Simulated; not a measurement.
**NbRh3: stress in a strained cell**

NbRh3 is deformed so: equal xx and yy strain of -1 %. What stress and forces result, by LAPW, PAW and all-electron datasets made for the crystal?

Method: DFT LDA, scalar-relativistic.

**1. The starting structure**

The structure is cubic, space group Pm-3m (No. 221). The conventional cell has a = 3.857 Å, b = 3.857 Å, c = 3.857 Å, α = 90.00°, β = 90.00°, γ = 90.00°. Nb (site symmetry m-3m) has 12 Rh at 2.73 Å in its first shell of neighbours. Around Rh (site symmetry 4/mmm) lie 4 Nb at 2.73 Å and 8 Rh at 2.73 Å.

Coordinates:

```xyz
4
Lattice="3.8570 0.0000 0.0000 0.0000 3.8570 0.0000 0.0000 0.0000 3.8570" Properties=species:S:1:pos:R:3 pbc="T T T"
Nb    0.0000    0.0000    0.0000
Rh    0.0000    1.9285    1.9285
Rh    1.9285    0.0000    1.9285
Rh    1.9285    1.9285    0.0000
```

Atoms are numbered in the order of the input: Nb1, Rh2, Rh3, Rh4.

**2. The deformed structure**

Space group Pm-3m before, P4/mmm after.

**3. LAPW, all electrons**

Input file input.yaml:

```yaml
crystal:
  lattice:
    - [3.81843, 0.0, 0.0]
    - [0.0, 3.81843, 0.0]
    - [0.0, 0.0, 3.857]
  atoms:
    - { symbol: Nb, position: [0.0, 0.0, 0.0] }
    - { symbol: Rh, position: [0.0, 0.5, 0.5] }
    - { symbol: Rh, position: [0.5, 0.0, 0.5] }
    - { symbol: Rh, position: [0.5, 0.5, 0.0] }
kpoints:
  mp_grid: { grid: [9, 9, 9] }
  band_path:
    path:
      - [0.0, 0.0, 0.0]
      - [0.0, 0.5, 0.0]
      - [0.5, 0.5, 0.0]
      - [0.0, 0.0, 0.0]
      - [0.0, 0.0, 0.5]
      - [0.0, 0.5, 0.5]
      - [0.5, 0.5, 0.5]
      - [0.0, 0.0, 0.5]
      - [0.0, 0.5, 0.0]
    npoints: 5
scf:
  occupations: { method: fermi_dirac, width: 0.05 }
hamiltonian:
  xc: lda
  pseudopotentials: { kind: all_electron, lapw: { basis_error: 0.0005 } }
output:
  forces: true
  stress: true
  eigenvalues: true
```

Run with:

```sh
dft run input.yaml --threads 1 --pin off --max-ram 4096MiB --backend cpu --events-out ev --progress --plain --runs-dir out
```

What it wrote (excerpt; [...] marks lines left out):

```text
LAPW: plane waves up to 8.784 Å⁻¹, error target 5.0e-4 eV per atom; small_component_spin mean_spin; Nb in spheres of 1.350 Å, 29 of its electrons in bands, Dirac shells []; Rh in spheres of 1.350 Å, 27 of its electrons in bands, Dirac shells []
[...]
Pseudopotentials: kind: all_electron
Pseudopotential: Nb, LAPW, valence charge 29, Koelling and Harmon's equation, gaussian nucleus
Pseudopotential: Rh, LAPW, valence charge 27, Koelling and Harmon's equation, gaussian nucleus
Functional definition: SPW92
[...]
Crystal: 4 atoms, lattice volume = 56.237 Å³
Basis set: ecut = 293.9803134313049 eV, 619 PW (Γ), exchange–correlation at level 2
Bands: 66, of which v1, the nominal top of the filled ones, is band 55 counted from 1 (54 counted from 0)
Symmetry: 16 space group operations
Space group: P4/mmm (ITA 123), of the structure as read, at distance tolerance 3.8e-5 Å
k-points: 75 of 729
[...]
SCF iter   1: F=—  HF=-494030.311867 eV  |F-HF|=—  |Δ(HF+E_count)|=         —  Δρ=4.63e-2  dr2=1.16e0  ethr=1.06e-3  ⟨swp⟩=2.0  Hψ=31144  notcnv=0
[...]
the basis was enlarged: its passes take 1.2 MiB over the memory plan, 1 of 1 planned eigensolver slots
[...]
SCF iter  13: F=-494027.980708 eV  HF=-494027.980708 eV  |F-HF|=1.27e-7  |Δ(HF+E_count)|=   2.29e-7  Δρ=6.68e-6  dr2=5.19e-8  ethr=2.59e-10  ⟨swp⟩=2.0  Hψ=14579  notcnv=0
[...]
NSCF: frozen V_eff on 41 k-points
SCF converged after 13 iterations
Free energy (F): -494027.980708 eV
[...]
E sigma→0 (E₀):  -494027.971853 eV
Entropy (-TS):   -0.017710 eV (-4.428 meV/atom)
Fermi energy:    24.419051 eV
[...]
--- Forces (eV/Å), atoms counted from 1 ---
  atom   1  Nb    -0.00000000    -0.00000000     0.00000000
  atom   2  Rh     0.00000000     0.00000000     0.00000000
  atom   3  Rh    -0.00000000     0.00000000     0.00000000
  atom   4  Rh     0.00000000     0.00000000     0.00000000
[...]
--- Stress (GPa, compression-positive) ---
       -1.586900       0.000000       0.000000
        0.000000      -1.586900       0.000000
        0.000000       0.000000      -4.249879
  P = ⅓ Tr σ = -2.4746 GPa (-24.746 kbar)
--- Band table (eV; the first three rows and the last of 75) ---
[...]
```

Wall time 3.3 min (1 thread of Arm Neoverse V1, shared host); peak memory 0.95 GiB.

This run gives: pressure -2.47 GPa; no gap.

**4. Frozen-core PAW**

Input file input.yaml:

```yaml
crystal:
  lattice:
    - [3.81843, 0.0, 0.0]
    - [0.0, 3.81843, 0.0]
    - [0.0, 0.0, 3.857]
  atoms:
    - { symbol: Nb, position: [0.0, 0.0, 0.0] }
    - { symbol: Rh, position: [0.0, 0.5, 0.5] }
    - { symbol: Rh, position: [0.5, 0.0, 0.5] }
    - { symbol: Rh, position: [0.5, 0.5, 0.0] }
kpoints:
  mp_grid: { grid: [9, 9, 9] }
scf:
  occupations: { method: fermi_dirac, width: 0.05 }
hamiltonian:
  xc: lda
  pseudopotentials: { kind: paw }
output:
  forces: true
  stress: true
  eigenvalues: true
  efg: { contact_densities: true }
```

Run with:

```sh
dft run input.yaml --threads 1 --pin off --max-ram 4096MiB --backend cpu --events-out ev --progress --plain --runs-dir out
```

What it wrote (excerpt; [...] marks lines left out):

```text
Nb, Rh: output.efg is read without spin–orbit coupling, which moves field gradients at and beside such atoms by some per cent and up to a factor of two; PAW files take it under magnetization.noncollinear and magnetization.spin_orbit
[...]
Pseudopotentials: kind: paw
Pseudopotential: Nb, paw, valence charge 13, recommended cutoff 420 eV (normal)
Pseudopotential: Rh, paw, valence charge 17, recommended cutoff 420 eV (normal)
[... 1 set-up line as earlier in the session ...]
[...]
Crystal: 4 atoms, lattice volume = 56.237 Å³
Basis set: ecut = 420 eV, 1093 PW (Γ)
Bands: 39, of which v1, the nominal top of the filled ones, is band 32 counted from 1 (31 counted from 0)
[... 2 set-up lines as earlier in the session ...]
k-points: 75 of 729
[...]
--- Stress (GPa, compression-positive) ---
       -1.641957       0.000000       0.000000
        0.000000      -1.641957       0.000000
        0.000000       0.000000      -4.302244
  P = ⅓ Tr σ = -2.5287 GPa (-25.287 kbar)
--- PAW observables at the nuclei: V_zz in 10²¹ V/m², potentials from the cell's mean, atoms counted from 1 ---
  atom   1  Nb V_zz =    +0.052222   η = 0.0000   by run symmetry: allowed
            electrostatic potential = -6148.851277 V   contact ρ = 538596.914849 e/Å³
  atom   2  Rh V_zz =    -2.751026   η = 0.2060   by run symmetry: allowed
            electrostatic potential = -7030.099847 V   contact ρ = 786625.460103 e/Å³
  atom   3  Rh V_zz =    -2.751026   η = 0.2060   by run symmetry: allowed
            electrostatic potential = -7030.099847 V   contact ρ = 786625.460103 e/Å³
  atom   4  Rh V_zz =    -2.717981   η = 0.0000   by run symmetry: allowed
            electrostatic potential = -7030.075905 V   contact ρ = 786625.836543 e/Å³
--- Band table (eV; the first three rows and the last of 75) ---
[...]
```

Run time: 10 s. Hardware: 1 thread of Arm Neoverse V1, shared host; peak memory 0.44 GiB.

Read from it: pressure -2.53 GPa; no gap; Vzz Nb1 0.05 (η = 0.00), Rh2 -2.75 (η = 0.21), Rh4 -2.72 (η = 0.00) (10²¹ V/m²).

**5. All-electron PAW on datasets made for the crystal**

Changes to input.yaml since step 4:

```diff
@@ -16,3 +16,3 @@
   xc: lda
-  pseudopotentials: { kind: paw }
+  pseudopotentials: { kind: all_electron, datasets: crystal }
 output:
```

Run with:

```sh
dft run input.yaml --threads 1 --pin off --max-ram 4096MiB --backend cpu --events-out ev --progress --plain --runs-dir out
```

What it wrote (excerpt; [...] marks lines left out):

```text
[...]
band count auto-derived: 41 (N_el = 64.0; filled up to band 32; 39 by the electrons, moments and atoms)
Nb, Rh: output.efg is read without spin–orbit coupling, which moves field gradients at and beside such atoms by some per cent and up to a factor of two; PAW files take it under magnetization.noncollinear and magnetization.spin_orbit
[...]
[... 1 set-up line as earlier in the session ...]
Pseudopotential: Nb, paw, valence charge 13, recommended cutoff 280 eV (normal), Koelling and Harmon's equation, gaussian nucleus
Pseudopotential: Rh, paw, valence charge 17, recommended cutoff 280 eV (normal), Koelling and Harmon's equation, gaussian nucleus
[... 1 set-up line as earlier in the session ...]
[...]
Crystal: 4 atoms, lattice volume = 56.237 Å³
Basis set: ecut = 280 eV, 619 PW (Γ)
Bands: 41, of which v1, the nominal top of the filled ones, is band 32 counted from 1 (31 counted from 0)
[...]
--- Stress (GPa, compression-positive) ---
       -1.587646       0.000000       0.000000
        0.000000      -1.587646       0.000000
        0.000000       0.000000      -4.250523
  P = ⅓ Tr σ = -2.4753 GPa (-24.753 kbar)
--- PAW observables at the nuclei: V_zz in 10²¹ V/m², potentials from the cell's mean, atoms counted from 1 ---
  atom   1  Nb V_zz =    +0.045246   η = 0.0000   by run symmetry: allowed
            electrostatic potential = -6144.813371 V   contact ρ = 538645.826164 e/Å³
  atom   2  Rh V_zz =    -2.770055   η = 0.2048   by run symmetry: allowed
            electrostatic potential = -7025.981709 V   contact ρ = 786637.545077 e/Å³
  atom   3  Rh V_zz =    -2.770055   η = 0.2048   by run symmetry: allowed
            electrostatic potential = -7025.981708 V   contact ρ = 786637.545073 e/Å³
  atom   4  Rh V_zz =    -2.742553   η = 0.0000   by run symmetry: allowed
            electrostatic potential = -7025.957830 V   contact ρ = 786637.921791 e/Å³
--- Band table (eV; the first three rows and the last of 75) ---
[...]
```

It took 58 s on 1 thread of Arm Neoverse V1, shared host; peak memory 1 GiB.

Result: pressure -2.48 GPa; no gap; Vzz Nb1 0.05 (η = 0.00), Rh2 -2.77 (η = 0.20), Rh4 -2.74 (η = 0.00) (10²¹ V/m²).

**6. Side by side**

Stress (GPa, compression positive):

| method | xx | yy | zz | yz | xz | xy |
| --- | --- | --- | --- | --- | --- | --- |
| LAPW | -1.59 | -1.59 | -4.25 | 0.00 | 0.00 | 0.00 |
| PAW | -1.64 | -1.64 | -4.30 | 0.00 | 0.00 | 0.00 |
| crystal datasets | -1.59 | -1.59 | -4.25 | 0.00 | 0.00 | 0.00 |

| method | pressure (GPa) | Vzz Nb1 (10²¹ V/m²) | Vzz Rh2 (10²¹ V/m²) | Vzz Rh4 (10²¹ V/m²) | SCF cycles, by the record's count |
| --- | --- | --- | --- | --- | --- |
| LAPW | -2.47 | – | – | – | 13 |
| PAW | -2.53 | 0.05 | -2.75 | -2.72 | 6 |
| crystal datasets | -2.48 | 0.05 | -2.77 | -2.74 | 13 |

**7. What came out**

```
                                 quantity                                              value
                                 pressure  LAPW -2.47, PAW -2.53, crystal datasets -2.48 GPa
largest shear or deviatoric stress (LAPW)                                           1.78 GPa
```

The largest part of the stress beyond the pressure is 1.78 GPa in size, in the zz component; the atoms are carried along and not relaxed. No run of the undeformed cell stands beside it, so pressure and stress hold what the given cell had before the change, as far as its symmetry allows. PAW: stress within 0.06 GPa of LAPW. Crystal datasets: stress within 0.01 GPa of LAPW.
